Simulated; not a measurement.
# SiC: scans of the energy surface, part 2 of 2

This session takes SiC and sets out to compute the harmonic modes and freeze in mode 4 at growing amplitude.

DFT PBE, scalar-relativistic, plane waves, PAW. Earlier steps stand in the parts before.

## (8) At x = 0.030 Å

The input, input.yaml:

```yaml
crystal:
  lattice:
    - [3.0917664073, 0.0, 0.0]
    - [-1.5458832036, 2.6775482513, 0.0]
    - [0.0, 0.0, 5.0740211774]
  atoms:
    - { symbol: Si, position: [0.3441558366, 0.6745892889, 0.0045635313] }
    - { symbol: Si, position: [0.6558441634, 0.3254107111, 0.5045635313] }
    - { symbol: C, position: [0.3234575185, 0.6594370684, 0.3804364687] }
    - { symbol: C, position: [0.6765424815, 0.3405629316, 0.8804364687] }
basis:
  ecutwfc: 420
kpoints:
  mp_grid: { grid: [12, 12, 6] }
hamiltonian:
  xc: pbe
scf:
  occupations: { method: gaussian, width: 0.05 }
output:
  forces: true
  stress: true
  eigenvalues: true
```

The run is started by

```bash
$ dft run input.yaml --threads 2 --pin off --max-ram 5120MiB --backend cpu --events-out ev --progress --plain --runs-dir out
```

The program printed, shortened:

```text
Warning: RAYON_NUM_THREADS=2 ignored (pool sized by the plan → 2); use --threads N
[...]
Pseudopotentials: kind: paw
Pseudopotential: Si, paw, valence charge 4, recommended cutoff 420 eV (normal), Si.paw
Pseudopotential: C, paw, valence charge 4, recommended cutoff 420 eV (normal), C.paw
Functional definition: PBE
[...]
Crystal: 4 atoms, lattice volume = 42.005 Å³
Basis set: ecut = 420 eV, 809 PW (Γ), exchange–correlation on 48×48×72 points (8 copies of the dense FFT grid, shifted against one another)
Bands: 12, of which v1, the nominal top of the filled ones, is band 8 counted from 1 (7 counted from 0)
Symmetry: 2 space group operations
Space group: P21 (ITA 4), of the structure as read, at distance tolerance 3.5e-5 Å
k-points: 296 of 864 (time reversal used)
[...]
SCF iter   1: F=—  HF=-1774.300995 eV  |F-HF|=—  |Δ(HF+E_count)|=         —  Δρ=2.66e-3  dr2=3.18e-3  ethr=1.77e-3  ⟨swp⟩=5.1  Hψ=23220  notcnv=0
[...]
SCF iter   6: F=-1774.300809 eV  HF=-1774.300809 eV  |F-HF|=2.14e-10  |Δ(HF+E_count)|=   1.45e-8  Δρ=8.64e-7  dr2=1.90e-10  ethr=3.08e-11  ⟨swp⟩=1.8  Hψ=11374  notcnv=0
[...]
SCF converged after 6 iterations
Free energy (F): -1774.300809 eV
[...]
E sigma→0 (E₀):  -1774.300809 eV
Fermi energy:    10.614854 eV
[...]
--- Forces (eV/Å), atoms counted from 1 ---
  atom   1  Si    -0.14121513    -0.14425607     0.00734708
  atom   2  Si     0.14121513     0.14425607     0.00734708
  atom   3  C      0.05712761     0.05650842    -0.00734758
  atom   4  C     -0.05712761    -0.05650842    -0.00734758
[...]
--- Stress (GPa, compression-positive) ---
        0.164735       0.103038       0.000000
        0.103039      -0.135206       0.000000
        0.000000       0.000000      -0.002723
  P = ⅓ Tr σ = 0.0089 GPa (0.089 kbar)
--- Band table (eV; the first three rows and the last of 296) ---
  k-point 0: bands = ["-6.0085", "-2.4992", "0.8310", "8.1277", "8.1337", "9.3359", "9.3786", "9.4906", "14.1100", "15.4598", "15.9144", "16.1272"]
[...]
```

Wall time 3.5 s (2 threads of Intel Xeon 6975P-C (Granite Rapids), shared host); peak memory 0.5 GiB.

## (9) x = 0.120 Å

The input, input.yaml:

```yaml
crystal:
  lattice:
    - [3.0917664073, 0.0, 0.0]
    - [-1.5458832036, 2.6775482513, 0.0]
    - [0.0, 0.0, 5.0740211774]
  atoms:
    - { symbol: Si, position: [0.3766233465, 0.6983571558, 0.0045635313] }
    - { symbol: Si, position: [0.6233766535, 0.3016428442, 0.5045635313] }
    - { symbol: C, position: [0.2938300739, 0.6377482737, 0.3804364687] }
    - { symbol: C, position: [0.7061699261, 0.3622517263, 0.8804364687] }
basis:
  ecutwfc: 420
kpoints:
  mp_grid: { grid: [12, 12, 6] }
hamiltonian:
  xc: pbe
scf:
  occupations: { method: gaussian, width: 0.05 }
output:
  forces: true
  stress: true
  eigenvalues: true
```

The run is started by

```bash
$ dft run input.yaml --threads 2 --pin off --max-ram 5120MiB --backend cpu --events-out ev --progress --plain --runs-dir out
```

The program printed, shortened:

```text
[...]
SCF converged after 6 iterations
Free energy (F): -1774.178193 eV
[...]
E sigma→0 (E₀):  -1774.178193 eV
Fermi energy:    10.631457 eV
[...]
--- Forces (eV/Å), atoms counted from 1 ---
  atom   1  Si    -0.52478624    -0.57172079     0.06554744
  atom   2  Si     0.52478624     0.57172079     0.06554744
  atom   3  C      0.24428317     0.23323918    -0.06554611
  atom   4  C     -0.24428317    -0.23323918    -0.06554611
[...]
--- Stress (GPa, compression-positive) ---
        0.246984      -0.096673       0.000000
       -0.096671      -1.057632       0.000000
        0.000000       0.000000      -0.356706
  P = ⅓ Tr σ = -0.3891 GPa (-3.891 kbar)
--- Band table (eV; the first three rows and the last of 296) ---
  k-point 0: bands = ["-6.0015", "-2.4975", "0.8616", "8.1513", "8.1728", "9.1990", "9.4294", "9.5942", "14.1560", "15.3340", "15.6961", "16.4789"]
[...]
```

It took 3.5 s on 2 threads of Intel Xeon 6975P-C (Granite Rapids), shared host; peak memory 0.51 GiB.

## (10) x = -0.090 Å

The input, input.yaml:

```yaml
crystal:
  lattice:
    - [3.0917664073, 0.0, 0.0]
    - [-1.5458832036, 2.6775482513, 0.0]
    - [0.0, 0.0, 5.0740211774]
  atoms:
    - { symbol: Si, position: [0.3008658234, 0.6428987998, 0.0045635313] }
    - { symbol: Si, position: [0.6991341766, 0.3571012002, 0.5045635313] }
    - { symbol: C, position: [0.3629607779, 0.6883554614, 0.3804364687] }
    - { symbol: C, position: [0.6370392221, 0.3116445386, 0.8804364687] }
basis:
  ecutwfc: 420
kpoints:
  mp_grid: { grid: [12, 12, 6] }
hamiltonian:
  xc: pbe
scf:
  occupations: { method: gaussian, width: 0.05 }
output:
  forces: true
  stress: true
  eigenvalues: true
```

The run is started by

```bash
$ dft run input.yaml --threads 2 --pin off --max-ram 5120MiB --backend cpu --events-out ev --progress --plain --runs-dir out
```

The program printed, shortened:

```text
Warning: RAYON_NUM_THREADS=2 ignored (pool sized by the plan → 2); use --threads N
[...]
[... 4 set-up lines as earlier in the session ...]
[...]
Crystal: 4 atoms, lattice volume = 42.005 Å³
Basis set: ecut = 420 eV, 809 PW (Γ), exchange–correlation on 48×48×72 points (8 copies of the dense FFT grid, shifted against one another)
Bands: 12, of which v1, the nominal top of the filled ones, is band 8 counted from 1 (7 counted from 0)
[... 2 set-up lines as earlier in the session ...]
k-points: 296 of 864 (time reversal used)
[...]
SCF iter   1: F=—  HF=-1774.233544 eV  |F-HF|=—  |Δ(HF+E_count)|=         —  Δρ=2.73e-3  dr2=3.20e-3  ethr=1.77e-3  ⟨swp⟩=5.1  Hψ=23215  notcnv=0
[...]
SCF iter   6: F=-1774.233378 eV  HF=-1774.233378 eV  |F-HF|=2.37e-10  |Δ(HF+E_count)|=   3.34e-8  Δρ=1.02e-6  dr2=2.61e-10  ethr=8.55e-11  ⟨swp⟩=2.1  Hψ=12760  notcnv=0
[...]
SCF converged after 6 iterations
Free energy (F): -1774.233378 eV
[...]
E sigma→0 (E₀):  -1774.233378 eV
Fermi energy:    10.648939 eV
[...]
--- Forces (eV/Å), atoms counted from 1 ---
  atom   1  Si     0.45724998     0.43036342     0.03768255
  atom   2  Si    -0.45724998    -0.43036342     0.03768255
  atom   3  C     -0.16628312    -0.17216194    -0.03768102
  atom   4  C      0.16628312     0.17216194    -0.03768102
[...]
--- Stress (GPa, compression-positive) ---
       -0.691995      -0.889686       0.000000
       -0.889687       0.244069       0.000000
        0.000000       0.000000      -0.145387
  P = ⅓ Tr σ = -0.1978 GPa (-1.978 kbar)
--- Band table (eV; the first three rows and the last of 296) ---
  k-point 0: bands = ["-6.0051", "-2.4987", "0.8470", "8.1371", "8.1543", "9.2349", "9.3858", "9.6020", "14.1223", "15.3853", "15.7084", "16.4000"]
[...]
```

Run time: 3.4 s. Hardware: 2 threads of Intel Xeon 6975P-C (Granite Rapids), shared host; peak memory 0.51 GiB.

## (11) At x = 0.060 Å

The input, input.yaml:

```yaml
crystal:
  lattice:
    - [3.0917664073, 0.0, 0.0]
    - [-1.5458832036, 2.6775482513, 0.0]
    - [0.0, 0.0, 5.0740211774]
  atoms:
    - { symbol: Si, position: [0.3549783399, 0.6825119112, 0.0045635313] }
    - { symbol: Si, position: [0.6450216601, 0.3174880888, 0.5045635313] }
    - { symbol: C, position: [0.3135817036, 0.6522074702, 0.3804364687] }
    - { symbol: C, position: [0.6864182964, 0.3477925298, 0.8804364687] }
basis:
  ecutwfc: 420
kpoints:
  mp_grid: { grid: [12, 12, 6] }
hamiltonian:
  xc: pbe
scf:
  occupations: { method: gaussian, width: 0.05 }
output:
  forces: true
  stress: true
  eigenvalues: true
```

The run is started by

```bash
$ dft run input.yaml --threads 2 --pin off --max-ram 5120MiB --backend cpu --events-out ev --progress --plain --runs-dir out
```

The program printed, shortened:

```text
[...]
SCF converged after 6 iterations
Free energy (F): -1774.276123 eV
[...]
E sigma→0 (E₀):  -1774.276123 eV
Fermi energy:    10.629962 eV
[...]
--- Forces (eV/Å), atoms counted from 1 ---
  atom   1  Si    -0.27590801    -0.28798559     0.01951055
  atom   2  Si     0.27590801     0.28798559     0.01951055
  atom   3  C      0.11629915     0.11376666    -0.01950955
  atom   4  C     -0.11629915    -0.11376666    -0.01950955
[...]
--- Stress (GPa, compression-positive) ---
        0.235838       0.117503       0.000000
        0.117504      -0.374451       0.000000
        0.000000       0.000000      -0.079171
  P = ⅓ Tr σ = -0.0726 GPa (-0.726 kbar)
--- Band table (eV; the first three rows and the last of 296) ---
  k-point 0: bands = ["-6.0071", "-2.4989", "0.8372", "8.1309", "8.1427", "9.3193", "9.3549", "9.5354", "14.1177", "15.4340", "15.8271", "16.2415"]
[...]
```

It took 3.4 s on 2 threads of Intel Xeon 6975P-C (Granite Rapids), shared host; peak memory 0.5 GiB.

## (12) At x = -0.030 Å

The input, input.yaml:

```yaml
crystal:
  lattice:
    - [3.0917664073, 0.0, 0.0]
    - [-1.5458832036, 2.6775482513, 0.0]
    - [0.0, 0.0, 5.0740211774]
  atoms:
    - { symbol: Si, position: [0.32251083, 0.6587440444, 0.0045635313] }
    - { symbol: Si, position: [0.67748917, 0.3412559556, 0.5045635313] }
    - { symbol: C, position: [0.3432091482, 0.6738962649, 0.3804364687] }
    - { symbol: C, position: [0.6567908518, 0.3261037351, 0.8804364687] }
basis:
  ecutwfc: 420
kpoints:
  mp_grid: { grid: [12, 12, 6] }
hamiltonian:
  xc: pbe
scf:
  occupations: { method: gaussian, width: 0.05 }
output:
  forces: true
  stress: true
  eigenvalues: true
```

The run is started by

```bash
$ dft run input.yaml --threads 2 --pin off --max-ram 5120MiB --backend cpu --events-out ev --progress --plain --runs-dir out
```

The program printed, shortened:

```text
Warning: RAYON_NUM_THREADS=2 ignored (pool sized by the plan → 2); use --threads N
[...]
[... 4 set-up lines as earlier in the session ...]
[...]
Crystal: 4 atoms, lattice volume = 42.005 Å³
Basis set: ecut = 420 eV, 809 PW (Γ), exchange–correlation on 48×48×72 points (8 copies of the dense FFT grid, shifted against one another)
Bands: 12, of which v1, the nominal top of the filled ones, is band 8 counted from 1 (7 counted from 0)
[... 2 set-up lines as earlier in the session ...]
k-points: 296 of 864 (time reversal used)
[...]
SCF iter   1: F=—  HF=-1774.300919 eV  |F-HF|=—  |Δ(HF+E_count)|=         —  Δρ=2.66e-3  dr2=3.18e-3  ethr=1.77e-3  ⟨swp⟩=5.2  Hψ=23241  notcnv=0
[...]
SCF iter   6: F=-1774.300739 eV  HF=-1774.300739 eV  |F-HF|=2.09e-10  |Δ(HF+E_count)|=   1.46e-8  Δρ=8.74e-7  dr2=1.98e-10  ethr=3.13e-11  ⟨swp⟩=1.8  Hψ=11393  notcnv=0
[...]
SCF converged after 6 iterations
Free energy (F): -1774.300739 eV
[...]
E sigma→0 (E₀):  -1774.300739 eV
Fermi energy:    10.616411 eV
[...]
--- Forces (eV/Å), atoms counted from 1 ---
  atom   1  Si     0.14729299     0.14425194     0.00728960
  atom   2  Si    -0.14729299    -0.14425194     0.00728960
  atom   3  C     -0.05588577    -0.05650490    -0.00728991
  atom   4  C      0.05588577     0.05650490    -0.00728991
[...]
--- Stress (GPa, compression-positive) ---
       -0.135744      -0.196867       0.000000
       -0.196867       0.164127       0.000000
        0.000000       0.000000      -0.000578
  P = ⅓ Tr σ = 0.0093 GPa (0.093 kbar)
--- Band table (eV; the first three rows and the last of 296) ---
  k-point 0: bands = ["-6.0085", "-2.4992", "0.8310", "8.1277", "8.1336", "9.3359", "9.3755", "9.4939", "14.1096", "15.4595", "15.9093", "16.1321"]
[...]
```

Wall time 3.4 s (2 threads of Intel Xeon 6975P-C (Granite Rapids), shared host); peak memory 0.51 GiB.

## (13) At x = 0.105 Å

The input, input.yaml:

```yaml
crystal:
  lattice:
    - [3.0917664073, 0.0, 0.0]
    - [-1.5458832036, 2.6775482513, 0.0]
    - [0.0, 0.0, 5.0740211774]
  atoms:
    - { symbol: Si, position: [0.3712120949, 0.6943958447, 0.0045635313] }
    - { symbol: Si, position: [0.6287879051, 0.3056041553, 0.5045635313] }
    - { symbol: C, position: [0.2987679813, 0.6413630728, 0.3804364687] }
    - { symbol: C, position: [0.7012320187, 0.3586369272, 0.8804364687] }
basis:
  ecutwfc: 420
kpoints:
  mp_grid: { grid: [12, 12, 6] }
hamiltonian:
  xc: pbe
scf:
  occupations: { method: gaussian, width: 0.05 }
output:
  forces: true
  stress: true
  eigenvalues: true
```

The run is started by

```bash
$ dft run input.yaml --threads 2 --pin off --max-ram 5120MiB --backend cpu --events-out ev --progress --plain --runs-dir out
```

The program printed, shortened:

```text
[...]
SCF converged after 6 iterations
Free energy (F): -1774.208700 eV
[...]
E sigma→0 (E₀):  -1774.208700 eV
Fermi energy:    10.634726 eV
[...]
--- Forces (eV/Å), atoms counted from 1 ---
  atom   1  Si    -0.46516831    -0.50143142     0.05163545
  atom   2  Si     0.46516831     0.50143142     0.05163545
  atom   3  C      0.21081188     0.20257500    -0.05163404
  atom   4  C     -0.21081188    -0.20257500    -0.05163404
[...]
--- Stress (GPa, compression-positive) ---
        0.259265      -0.014546       0.000000
       -0.014545      -0.859332       0.000000
        0.000000       0.000000      -0.276054
  P = ⅓ Tr σ = -0.2920 GPa (-2.920 kbar)
--- Band table (eV; the first three rows and the last of 296) ---
  k-point 0: bands = ["-6.0033", "-2.4980", "0.8540", "8.1443", "8.1638", "9.2292", "9.4063", "9.5836", "14.1430", "15.3648", "15.7235", "16.4186"]
[...]
```

Wall time 3.4 s (2 threads of Intel Xeon 6975P-C (Granite Rapids), shared host); peak memory 0.49 GiB.

## (14) The scan collected

Collected from the runs (energy zero: the undisturbed cell):

| x (Å) | ΔE (meV/cell) | force along the mode (eV/Å) | pressure (GPa) | gap on the mesh (eV) |
| --- | --- | --- | --- | --- |
| -0.120 | 135.1 | 2.266 | -0.4 | 2.01 |
| -0.090 | 75.7 | 1.692 | -0.2 | 2.09 |
| -0.060 | 33.5 | 1.122 | -0.1 | 2.17 |
| -0.030 | 8.3 | 0.557 | 0.0 | 2.25 |
| 0.000 | 0.0 | 0.000 | 0.0 | 2.31 |
| 0.030 | 8.3 | -0.550 | 0.0 | 2.25 |
| 0.060 | 33.0 | -1.094 | -0.1 | 2.19 |
| 0.090 | 73.9 | -1.633 | -0.2 | 2.13 |
| 0.105 | 100.4 | -1.900 | -0.3 | 2.10 |
| 0.120 | 130.9 | -2.167 | -0.4 | 2.08 |

## (15) Results

This closing draws on all 2 parts.

| quantity | value |
| --- | --- |
| modes | 12 from 0 to 815 cm⁻¹ |
| harmonic wavenumber of the mode (freezing in a mode) | 257 cm⁻¹ |
| the same from the force at an amplitude of 0.030 Å (freezing in a mode) | 257 cm⁻¹ |

What this shows: Normal modes: no mode of this cell is imaginary beyond 10 cm⁻¹; other wave vectors were not probed. Freezing in a mode: the force at the smallest amplitude gives 257 cm⁻¹ against 257 cm⁻¹ from the phonon run, so the curve is close to a parabola there. No sampled point lies below the undisturbed cell. The gap on the mesh stays between 2.01 and 2.31 eV.
